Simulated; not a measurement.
**Li5NCl2: a first look**

Aim: a quick single point of Li5NCl2 as listed.

Program: an electronic-structure code. Level of theory: DFT PBEsol, scalar-relativistic, plane waves, PAW. These are calculated values, not measurements.

**1. The starting structure**

The structure is trigonal, space group R-3m (No. 166). Conventional cell: a = 3.615 Å, b = 3.615 Å, c = 28.452 Å, α = 90.00°, β = 90.00°, γ = 120.00°. Li (site symmetry -3m) is surrounded by 6 Cl at 2.55 Å. Li (site symmetry 3m) has 1 N at 1.91 Å and 3 Cl at 2.49 Å as nearest neighbours. Li (site symmetry 3m) has 3 N at 2.10 Å and 3 Li at 2.13 Å as nearest neighbours. N (site symmetry -3m) has 8 Li at 1.91 to 2.10 Å as nearest neighbours. Around Cl (site symmetry 3m) lie 6 Li at 2.49 to 2.55 Å.

Structure file:

```
CELL_PARAMETERS angstrom
1.80768 1.04366 9.48404
-1.80768 1.04366 9.48404
0.00000 -2.08733 9.48404
ATOMIC_POSITIONS crystal
Li 0.50000 0.50000 0.50000
Li 0.93293 0.93293 0.93293
Li 0.06707 0.06707 0.06707
Li 0.67438 0.67438 0.67438
Li 0.32562 0.32562 0.32562
N 0.00000 0.00000 0.00000
Cl 0.21823 0.21823 0.21823
Cl 0.78177 0.78177 0.78177
```

Source of the structure: the Materials Project (structure only).

**2. Probe: one point at the start**

File input.yaml:

```yaml
crystal:
  lattice:
    - [1.8076786453, 1.0436637525, 9.4840366704]
    - [-1.8076786453, 1.0436637525, 9.4840366704]
    - [0.0, -2.087327505, 9.4840366704]
  atoms:
    - { symbol: Li, position: [0.5, 0.5, 0.5] }
    - { symbol: Li, position: [0.93292666, 0.93292666, 0.93292666] }
    - { symbol: Li, position: [0.06707334, 0.06707334, 0.06707334] }
    - { symbol: Li, position: [0.67438427, 0.67438427, 0.67438427] }
    - { symbol: Li, position: [0.32561573, 0.32561573, 0.32561573] }
    - { symbol: "N", position: [0.0, 0.0, 0.0] }
    - { symbol: Cl, position: [0.21822532, 0.21822532, 0.21822532] }
    - { symbol: Cl, position: [0.78177468, 0.78177468, 0.78177468] }
basis:
  ecutwfc: 420
kpoints:
  mp_grid: { grid: [6, 6, 6] }
hamiltonian:
  xc: pbesol
scf:
  occupations: { method: gaussian, width: 0.1 }
output:
  forces: true
  stress: true
  eigenvalues: true
```

On the command line:

```sh
$ dft run input.yaml --threads 4 --pin off --max-ram 5120MiB --backend cpu --events-out ev --progress --plain --runs-dir out
```

The log of the run, shortened:

```text
[...]
SCF converged after 7 iterations
Free energy (F): -3524.140634 eV
[...]
E sigma→0 (E₀):  -3524.140634 eV
Fermi energy:    5.526567 eV
[...]
--- Forces (eV/Å), atoms counted from 1 ---
  atom   1  Li    -0.00000000     0.00000000     0.00000000
  atom   2  Li     0.00000000     0.00000000     0.03178837
  atom   3  Li     0.00000000    -0.00000000    -0.03178837
  atom   4  Li    -0.00000000     0.00000000     0.01540309
  atom   5  Li     0.00000000    -0.00000000    -0.01540309
  atom   6  N     -0.00000000    -0.00000000     0.00000000
  atom   7  Cl    -0.00000000     0.00000000    -0.02718877
  atom   8  Cl     0.00000000    -0.00000000     0.02718877
[...]
--- Stress (GPa, compression-positive) ---
       -0.334178       0.000000       0.000000
        0.000000      -0.334178       0.000000
        0.000000       0.000000      -0.327196
  P = ⅓ Tr σ = -0.3319 GPa (-3.319 kbar)
--- Band table (eV; the first three rows and the last of 32) ---
  k-point 0: bands = ["-42.1617", "-40.3406", "-40.3396", "-39.2295", "-38.9142", "-12.6621", "-12.3539", "-6.8657", "-1.6832", "-0.4354", "0.4076", "0.4076", "0.5456", "0.5456", "2.7963", "4.5282", "4.5282", "6.5899", "7.4393", "9.0041", "9.7691", "10.5448", "10.5448", "11.8187"]
[...]
```

Run time: 2.1 s. Hardware: 4 threads of an x86-64 CPU, shared host; peak memory 0.47 GiB.

**3. Outcome**

| quantity | value |
| --- | --- |
| probe | converged |
| probe: pressure, largest force, gap | -0.3 GPa, 0.03 eV/Å, 1.99 eV |

In words: Only the probe's values stand, at the starting geometry and on a coarse mesh.

The gaps are Kohn-Sham values of a semilocal functional, not quasiparticle or optical gaps. Such gaps usually fall short of the measured ones.
